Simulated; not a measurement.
**AsH3 (singlet): correlated methods under varied settings at scale of all distances = 1.000**

What do other methods and options give for AsH3 (singlet) at this geometry, and how long do they take?

The runs use an electronic-structure code, Gaussian basis; the settings change from run to run.

14 further runs of the same task are left out: 14 that didn't finish.

### Step 1. What is computed

The geometry derives from a PBE0/def2-TZVP stationary point (not a proven minimum). All distances are scaled together. No spin-orbit coupling is included. The filled d shell of As may be among the frozen orbitals whatever the setting's name suggests; the logs give the count.

4 atoms, charge 0, spin multiplicity 1.

Atoms are counted from 1 here; the program's logs count them from 0.

Bond lengths: As1–H2 1.522 Å, As1–H3 1.522 Å, As1–H4 1.522 Å. Angles: H2–As1–H3 92.0°, H2–As1–H4 92.0°, H3–As1–H4 92.0°.

### Step 2. BCCD on RHF/6-31G*

The input, in.yaml:

```yaml
crystal:
  periodic: [false, false, false]
  atoms:
    - {symbol: As, position_ang: [0.000180, 0.000018, -0.032875]}
    - {symbol: H, position_ang: [1.259297, 0.013995, 0.821503]}
    - {symbol: H, position_ang: [-0.648855, 1.086822, 0.811601]}
    - {symbol: H, position_ang: [-0.623856, -1.102121, 0.810570]}
basis:
  gaussian: {orbitals: "6-31G*", point_charges: [{charge: -1.00, position_ang: [5.106, 0.134, -0.613]}]}
magnetization: {spin_polarized: false}
correlation: {method: bccd, electrons: all}
scf: {lower_state_search: off}
```

The run is started by

```
> dft run in.yaml --threads 1 --pin off --events-out ev --progress --plain --max-ram 2393MiB
```

The log of the run:

```text
Functional definition: HF
  name "HF"
  cite "Fock, Z. Phys. 61, 126 (1930) doi:10.1007/BF01340294"
  parent pbe
  exchange = exact_x
  correlation = 0
these checks for a lower state are left out or cut short: stability, starts, cluster_reference, orbital_swaps, neighbouring_geometries, increment
427 factors; integrals over basis functions are off by at most 5.0e-4 eV
mean field evaluation 1: about -60834.2562 eV, gradient 8.2e0 eV
mean field evaluation 2: about -60834.2560 eV, gradient 8.2e0 eV
mean field evaluation 4: about -60834.6393 eV, gradient 5.9e-1 eV
mean field evaluation 8: about -60834.6408 eV, gradient 5.6e-3 eV
mean field -60834.64075744 eV, -2235.6318126354 hartree, gradient 9.4e-6 eV, S^2 0.000000; 0 other end points of the search recorded, 0 dependent functions left out
reference -60834.64075744 eV, -2235.6318126354 hartree; 18, 18 occupied and 23, 23 virtual orbitals, 427 factors
second order -8.75806705 eV of doubles, -0.00000000 eV of singles
cycle   1  -8.44176727 eV  change    3.2e-1 eV  update   6.8e-2
cycle   2  -8.80511811 eV  change   -3.6e-1 eV  update   2.5e-2
cycle   3  -8.82237746 eV  change   -1.7e-2 eV  update   1.2e-2
cycle   4  -8.81119900 eV  change    1.1e-2 eV  update   3.0e-3
cycle   5  -8.81379512 eV  change   -2.6e-3 eV  update   9.7e-4
cycle   6  -8.81350763 eV  change    2.9e-4 eV  update   2.7e-4
cycle   7  -8.81317579 eV  change    3.3e-4 eV  update   6.5e-5
cycle   8  -8.81327654 eV  change   -1.0e-4 eV  update   2.0e-5
cycle   9  -8.81326952 eV  change    7.0e-6 eV  update   3.8e-6
Total energy: -60843.45402696 eV, -2235.9556943164 hartree
Checks for a lower state left out: stability, starts, cluster_reference, orbital_swaps, neighbouring_geometries, increment
```

Run time: 0.99 s. Hardware: 1 thread of Arm Neoverse V1, shared host.

From the report: correlation -8.8133 eV; largest double amplitude 0.05.

### Step 3. BCCD(T) on RHF/def2-mTZVP

Edit in.yaml of step 2 so:

```diff
@@ -8,5 +8,5 @@
 basis:
-  gaussian: {orbitals: "6-31G*", point_charges: [{charge: -1.00, position_ang: [5.106, 0.134, -0.613]}]}
+  gaussian: {orbitals: def2-mTZVP}
 magnetization: {spin_polarized: false}
-correlation: {method: bccd, electrons: all}
-scf: {lower_state_search: off}
+correlation: {method: bccd_t, electrons: outside_noble_gas, diis_vectors: 1}
+scf: {omitted_lower_state_checks: [cluster_reference]}
```

Launched as before.

The log of the run, shortened:

```text
Functional definition: HF
  name "HF"
  cite "Fock, Z. Phys. 61, 126 (1930) doi:10.1007/BF01340294"
  parent pbe
[...]
484 factors; integrals over basis functions are off by at most 5.1e-4 eV
[...]
mean field -60842.48686833 eV, -2235.9201518924 hartree, gradient 2.0e-6 eV, S^2 0.000000; 0 other end points of the search recorded, 0 dependent functions left out
14 core orbitals not correlated: weight in the atoms' cores, before any rotation towards them, 1.000 or more for the frozen orbitals, at most 0.000 for the correlated occupied ones
reference -60842.48686833 eV, -2235.9201518924 hartree; 4, 4 occupied and 27, 27 virtual orbitals, 484 factors
second order -2.90923090 eV of doubles, -0.00000000 eV of singles
cycle   1  -3.39342050 eV  change   -4.8e-1 eV  update   5.9e-2
[...]
cycle  10  -3.60278609 eV  change    6.0e-7 eV  update   4.4e-6
perturbative correction -0.09149743 eV, -0.0033624684 hartree
Total energy: -60846.18115185 eV, -2236.0559143076 hartree
Checks for a lower state left out: cluster_reference
```

Wall time 0.51 s (1 thread of Arm Neoverse V1, shared host).

From the report: correlation -3.6943 eV; largest double amplitude 0.05.

### Step 4. CCSD/def2-mTZVP

Edit in.yaml of step 3 so:

```diff
@@ -9,4 +9,5 @@
   gaussian: {orbitals: def2-mTZVP}
-magnetization: {spin_polarized: false}
-correlation: {method: bccd_t, electrons: outside_noble_gas, diis_vectors: 1}
+magnetization: {spin_polarized: true, initial_magnetization: 0}
+hamiltonian: {xc: {name: B3LYP}}
+correlation: {method: ccsd, electrons: all}
 scf: {omitted_lower_state_checks: [cluster_reference]}
```

Launched as before.

The log of the run, shortened:

```text
Functional definition: B3LYP
  name "B3LYP"
  cite "Stephens, Devlin, Chabalowski & Frisch, J. Phys. Chem. 98, 11623 (1994) doi:10.1021/j100096a001"
  cite "Becke, Phys. Rev. A 38, 3098 (1988) doi:10.1103/PhysRevA.38.3098"
  cite "Lee, Yang & Parr, Phys. Rev. B 37, 785 (1988) doi:10.1103/PhysRevB.37.785"
  cite "Vosko, Wilk & Nusair, Can. J. Phys. 58, 1200 (1980) doi:10.1139/p80-159"
[...]
484 factors; integrals over basis functions are off by at most 5.1e-4 eV
[...]
mean field -60891.00210648 eV, -2237.7030540095 hartree, gradient 8.2e-6 eV, S^2 0.000000; 0 other end points of the search recorded, 0 dependent functions left out
reference -60842.05332754 eV, -2235.9042195622 hartree; 18, 18 occupied and 27, 27 virtual orbitals, 484 factors
second order -9.12761212 eV of doubles, -0.39134482 eV of singles
cycle   1  -8.75306777 eV  change    7.5e-1 eV  update   7.3e-2
[...]
cycle   8  -9.20380829 eV  change   -3.8e-6 eV  update   1.9e-5
Total energy: -60851.25713583 eV, -2236.2424532782 hartree
Checks for a lower state left out: cluster_reference
```

Wall time 2.2 s (1 thread of Arm Neoverse V1, shared host).

From the report: ⟨S²⟩ of the determinant 0.000 (pure singlet: 0.00); correlation -9.2038 eV; T1 0.006; largest double amplitude 0.05. The orbitals are Kohn-Sham ones, so correlation energy and T1 don't compare with those on Hartree-Fock orbitals.

### Step 5. BCCD on RHF/cc-pVDZ

The input, in.yaml:

```yaml
crystal:
  periodic: [false, false, false]
  atoms:
    - {symbol: As, position_ang: [0.000180, 0.000018, -0.032875]}
    - {symbol: H, position_ang: [1.259297, 0.013995, 0.821503]}
    - {symbol: H, position_ang: [-0.648855, 1.086822, 0.811601]}
    - {symbol: H, position_ang: [-0.623856, -1.102121, 0.810570]}
basis:
  gaussian: {orbitals: cc-pVDZ}
magnetization: {spin_polarized: false}
correlation: {method: bccd, electrons: outside_noble_gas}
scf: {lower_state_search: off}
output: {forces: true}
```

The command is unchanged.

The log of the run, shortened:

```text
Functional definition: HF
  name "HF"
  cite "Fock, Z. Phys. 61, 126 (1930) doi:10.1007/BF01340294"
  parent pbe
[...]
458 factors; integrals over basis functions are off by at most 1.1e-3 eV
[...]
mean field -60841.89992871 eV, -2235.8985822591 hartree, gradient 3.6e-6 eV, S^2 0.000000; 0 other end points of the search recorded, 0 dependent functions left out
14 core orbitals not correlated: weight in the atoms' cores, before any rotation towards them, 1.000 or more for the frozen orbitals, at most 0.000 for the correlated occupied ones
reference -60841.89992871 eV, -2235.8985822591 hartree; 4, 4 occupied and 24, 24 virtual orbitals, 458 factors
second order -3.38149707 eV of doubles, -0.00000000 eV of singles
cycle   1  -3.94082250 eV  change   -5.6e-1 eV  update   5.5e-2
[...]
cycle   8  -4.13661536 eV  change    3.4e-6 eV  update   7.8e-6
[...]
Total energy: -60846.03654407 eV, -2236.0506000697 hartree
Atom 0 at     0.000180     0.000018    -0.032875 Å, force     0.000346     0.000032    -0.060463 eV/Å
Atom 1 at     1.259297     0.013995     0.821503 Å, force     0.113261     0.001284     0.020771 eV/Å
Atom 2 at    -0.648855     1.086822     0.811601 Å, force    -0.057925     0.097538     0.019892 eV/Å
Atom 3 at    -0.623856    -1.102121     0.810570 Å, force    -0.055682    -0.098855     0.019800 eV/Å
Dipole moment:    -0.000412    -0.000040     0.074985 e Å
Checks for a lower state left out: starts, cluster_reference, orbital_swaps, neighbouring_geometries, increment
```

Run time: 0.87 s. Hardware: 1 thread of Arm Neoverse V1, shared host.

From the report: correlation -4.1366 eV; largest double amplitude 0.05.

### Step 6. MRCISD+Q(relaxed)(2,3)/6-31G

Edit in.yaml of step 5 so:

```diff
@@ -8,6 +8,4 @@
 basis:
-  gaussian: {orbitals: cc-pVDZ}
-magnetization: {spin_polarized: false}
-correlation: {method: bccd, electrons: outside_noble_gas}
+  gaussian: {orbitals: 6-31G}
+correlation: {method: fic_mrcisd_q_relaxed, electrons: outside_noble_gas, active_space: {window: {electrons: 2, orbitals: 3}, states: [{multiplicity: 1, weights: [0.5, 0.5, 1, 0.5]}, {multiplicity: 3, weights: [1]}], root: 3}}
 scf: {lower_state_search: off}
-output: {forces: true}
```

Launched as before.

The log of the run:

```text
Functional definition: HF
  name "HF"
  cite "Fock, Z. Phys. 61, 126 (1930) doi:10.1007/BF01340294"
  parent pbe
  exchange = exact_x
  correlation = 0
these checks for a lower state are left out or cut short: stability, starts, cluster_reference, orbital_swaps, neighbouring_geometries, increment
601 factors; integrals over basis functions are off by at most 3.3e-8 eV
mean field evaluation 1: about -60832.2479 eV, gradient 8.2e0 eV
mean field evaluation 2: about -60832.2490 eV, gradient 8.2e0 eV
mean field evaluation 4: about -60832.5968 eV, gradient 4.1e-1 eV
mean field evaluation 8: about -60832.5972 eV, gradient 1.1e-6 eV
mean field -60832.59721992 eV, -2235.5567140167 hartree, gradient 8.8e-7 eV, S^2 0.000000; 0 other end points of the search recorded, 0 dependent functions left out
[... 1 line left out ...]
state -60832.43988091 eV, -2235.5509319148 hartree
state -60824.54621523 eV, -2235.2608450514 hartree
state -60824.50767097 eV, -2235.2594285759 hartree
state -60816.49188679 eV, -2234.9648539409 hartree
contracted CI cycle   1: correlation -0.00000000 eV, -0.0000000000 hartree, residual 1.09e1 eV
contracted CI cycle   2: correlation -2.25996922 eV, -0.0830523369 hartree, residual 2.34e0 eV
contracted CI cycle   3: correlation -2.38017892 eV, -0.0874699620 hartree, residual 6.53e-1 eV
contracted CI cycle   4: correlation -2.38887880 eV, -0.0877896768 hartree, residual 1.52e-1 eV
contracted CI cycle   5: correlation -2.38944113 eV, -0.0878103417 hartree, residual 4.27e-2 eV
contracted CI cycle   6: correlation -2.38947865 eV, -0.0878117207 hartree, residual 1.00e-2 eV
contracted CI cycle   7: correlation -2.38948087 eV, -0.0878118024 hartree, residual 2.86e-3 eV
contracted CI cycle   8: correlation -2.38948106 eV, -0.0878118094 hartree, residual 7.13e-4 eV
state -60832.43988091 eV, -2235.5509319148 hartree; corrected -60834.99047401 eV, -2235.6446644821 hartree
contracted CI cycle   1: correlation 0.00000000 eV, 0.0000000000 hartree, residual 1.05e1 eV
contracted CI cycle   2: correlation -2.31838258 eV, -0.0851989885 hartree, residual 2.38e0 eV
contracted CI cycle   3: correlation -2.46365511 eV, -0.0905376554 hartree, residual 7.45e-1 eV
contracted CI cycle   4: correlation -2.47914076 eV, -0.0911067424 hartree, residual 2.77e-1 eV
contracted CI cycle   5: correlation -2.48195298 eV, -0.0912100897 hartree, residual 1.61e-1 eV
contracted CI cycle   6: correlation -2.48244192 eV, -0.0912280580 hartree, residual 7.43e-2 eV
contracted CI cycle   7: correlation -2.48448950 eV, -0.0913033050 hartree, residual 1.67e0 eV
contracted CI cycle   8: correlation -2.48258781 eV, -0.0912334192 hartree, residual 1.17e-1 eV
contracted CI cycle   9: correlation -2.48266114 eV, -0.0912361142 hartree, residual 1.76e-2 eV
contracted CI cycle  10: correlation -2.48267193 eV, -0.0912365106 hartree, residual 8.40e-3 eV
contracted CI cycle  11: correlation -2.48267422 eV, -0.0912365948 hartree, residual 3.32e-3 eV
contracted CI cycle  12: correlation -2.48267457 eV, -0.0912366075 hartree, residual 1.54e-3 eV
contracted CI cycle  13: correlation -2.48267462 eV, -0.0912366093 hartree, residual 7.68e-4 eV
state -60824.54621523 eV, -2235.2608450514 hartree; corrected -60827.29647824 eV, -2235.3619153531 hartree
contracted CI cycle   1: correlation 0.00000000 eV, 0.0000000000 hartree, residual 1.06e1 eV
contracted CI cycle   2: correlation -2.34568346 eV, -0.0862022771 hartree, residual 2.45e0 eV
contracted CI cycle   3: correlation -2.49829563 eV, -0.0918106711 hartree, residual 7.78e-1 eV
contracted CI cycle   4: correlation -2.51401903 eV, -0.0923884954 hartree, residual 2.79e-1 eV
contracted CI cycle   5: correlation -2.51708585 eV, -0.0925011988 hartree, residual 1.70e-1 eV
contracted CI cycle   6: correlation -2.51722512 eV, -0.0925063171 hartree, residual 7.99e-2 eV
contracted CI cycle   7: correlation -2.51695163 eV, -0.0924962664 hartree, residual 3.71e-1 eV
contracted CI cycle   8: correlation -2.51745026 eV, -0.0925145908 hartree, residual 2.70e-2 eV
[... 268 lines left out ...]
contracted CI cycle 263: correlation -3.17361400 eV, -0.1166281632 hartree, residual 6.26e-3 eV
contracted CI cycle 264: correlation -3.17360806 eV, -0.1166279451 hartree, residual 2.66e-1 eV
contracted CI cycle 265: correlation -3.17361423 eV, -0.1166281719 hartree, residual 1.60e-3 eV
contracted CI cycle 266: correlation -3.17361441 eV, -0.1166281783 hartree, residual 7.70e-3 eV
contracted CI cycle 267: correlation -3.17361417 eV, -0.1166281697 hartree, residual 1.63e-3 eV
contracted CI cycle 268: correlation -3.17361423 eV, -0.1166281717 hartree, residual 1.56e-3 eV
contracted CI cycle 269: correlation -3.17361419 eV, -0.1166281705 hartree, residual 1.45e-3 eV
contracted CI cycle 270: correlation -3.17361419 eV, -0.1166281702 hartree, residual 8.07e-4 eV
contracted CI cycle 271: correlation -3.17361421 eV, -0.1166281710 hartree, residual 9.97e-4 eV
contracted CI cycle 272: correlation -3.17361417 eV, -0.1166281696 hartree, residual 1.92e-3 eV
contracted CI cycle 273: correlation -3.17361417 eV, -0.1166281696 hartree, residual 2.04e-3 eV
contracted CI cycle 274: correlation -3.17361421 eV, -0.1166281709 hartree, residual 5.44e-3 eV
contracted CI cycle 275: correlation -3.17361415 eV, -0.1166281690 hartree, residual 1.96e-3 eV
contracted CI cycle 276: correlation -3.17361418 eV, -0.1166281701 hartree, residual 8.81e-4 eV
contracted CI cycle 277: correlation -3.17361434 eV, -0.1166281758 hartree, residual 8.00e-3 eV
contracted CI cycle 278: correlation -3.17361427 eV, -0.1166281733 hartree, residual 5.50e-3 eV
contracted CI cycle 279: correlation -3.17361421 eV, -0.1166281711 hartree, residual 1.21e-3 eV
contracted CI cycle 280: correlation -3.17361438 eV, -0.1166281775 hartree, residual 6.65e-3 eV
contracted CI cycle 281: correlation -3.17361418 eV, -0.1166281699 hartree, residual 2.37e-3 eV
contracted CI cycle 282: correlation -3.17361418 eV, -0.1166281698 hartree, residual 2.81e-3 eV
contracted CI cycle 283: correlation -3.17361418 eV, -0.1166281699 hartree, residual 2.50e-3 eV
contracted CI cycle 284: correlation -3.17361416 eV, -0.1166281692 hartree, residual 1.10e-3 eV
contracted CI cycle 285: correlation -3.17361418 eV, -0.1166281700 hartree, residual 7.09e-4 eV
contracted CI cycle 286: correlation -3.17361415 eV, -0.1166281688 hartree, residual 2.25e-3 eV
contracted CI cycle 287: correlation -3.17361415 eV, -0.1166281688 hartree, residual 2.14e-3 eV
contracted CI cycle 288: correlation -3.17361430 eV, -0.1166281745 hartree, residual 4.45e-3 eV
contracted CI cycle 289: correlation -3.17361415 eV, -0.1166281690 hartree, residual 1.85e-3 eV
contracted CI cycle 290: correlation -3.17361418 eV, -0.1166281700 hartree, residual 1.72e-3 eV
contracted CI cycle 291: correlation -3.17361418 eV, -0.1166281701 hartree, residual 1.32e-3 eV
contracted CI cycle 292: correlation -3.17361418 eV, -0.1166281701 hartree, residual 1.40e-3 eV
contracted CI cycle 293: correlation -3.17361418 eV, -0.1166281699 hartree, residual 5.60e-4 eV
contracted CI cycle 294: correlation -3.17361419 eV, -0.1166281703 hartree, residual 6.64e-4 eV
contracted CI cycle 295: correlation -3.17361418 eV, -0.1166281698 hartree, residual 9.93e-4 eV
contracted CI cycle 296: correlation -3.17361417 eV, -0.1166281697 hartree, residual 5.99e-4 eV
state -60816.49188679 eV, -2234.9648539409 hartree; corrected -60820.61910075 eV, -2235.1165262562 hartree
state -60826.51994869 eV, -2235.3333784185 hartree
contracted CI cycle   1: correlation 0.00000000 eV, 0.0000000000 hartree, residual 1.02e1 eV
contracted CI cycle   2: correlation -2.04167292 eV, -0.0750300960 hartree, residual 1.93e0 eV
contracted CI cycle   3: correlation -2.12927803 eV, -0.0782495244 hartree, residual 5.85e-1 eV
contracted CI cycle   4: correlation -2.13828932 eV, -0.0785806832 hartree, residual 2.30e-1 eV
contracted CI cycle   5: correlation -2.14011551 eV, -0.0786477944 hartree, residual 1.01e-1 eV
contracted CI cycle   6: correlation -2.14038477 eV, -0.0786576897 hartree, residual 3.68e-2 eV
contracted CI cycle   7: correlation -2.14041652 eV, -0.0786588564 hartree, residual 1.21e-2 eV
contracted CI cycle   8: correlation -2.14042166 eV, -0.0786590453 hartree, residual 5.85e-3 eV
contracted CI cycle   9: correlation -2.14042272 eV, -0.0786590840 hartree, residual 2.45e-3 eV
contracted CI cycle  10: correlation -2.14042290 eV, -0.0786590907 hartree, residual 1.18e-3 eV
state -60826.51994869 eV, -2235.3333784185 hartree; corrected -60828.81913893 eV, -2235.4178721013 hartree
an earlier search ended where averaged states of different weights were degenerate, so these states were given the mean of their weights and the orbitals were optimised with it; in the result, neighbours among these states lie up to 3.9e-2 eV apart
Total energy: -60820.61910075 eV, -2235.1165262562 hartree
Checks for a lower state left out: stability, starts, cluster_reference, orbital_swaps, neighbouring_geometries, increment
```

It took 4.3 s on 1 thread of Arm Neoverse V1, shared host.

From the report: 9 determinants; active occupations (of the averaged states) 1.00, 0.64, 0.36.

### Step 7. The runs in one table

```csv
level,correlated,functions,energy (eV),time
BCCD on RHF/6-31G* (beside a point charge),all,41,-60843.4540,0.99 s
BCCD(T) on RHF/def2-mTZVP,outside noble gas,45,-60846.1812,0.51 s
CCSD/def2-mTZVP (on B3LYP orbitals),all,45,-60851.2571,2.2 s
BCCD on RHF/cc-pVDZ,outside noble gas,42,-60846.0365,0.87 s
"MRCISD+Q(relaxed)(2,3)/6-31G (excited root 3 of an average)",outside noble gas,35,-60820.6191,4.3 s
```

### Step 8. What came out

```
quantity                                                               value
    runs                                                                   5
quickest                                   BCCD(T) on RHF/def2-mTZVP, 0.51 s
 slowest  MRCISD+Q(relaxed)(2,3)/6-31G (excited root 3 of an average), 4.3 s
```

Total energies in different bases, with other cores or another treatment of relativity can't be set against each other. MRCISD+Q(relaxed)(2,3)/6-31G (excited root 3 of an average) took 8 times as long as BCCD(T) on RHF/def2-mTZVP; the jobs differ in more than the method.
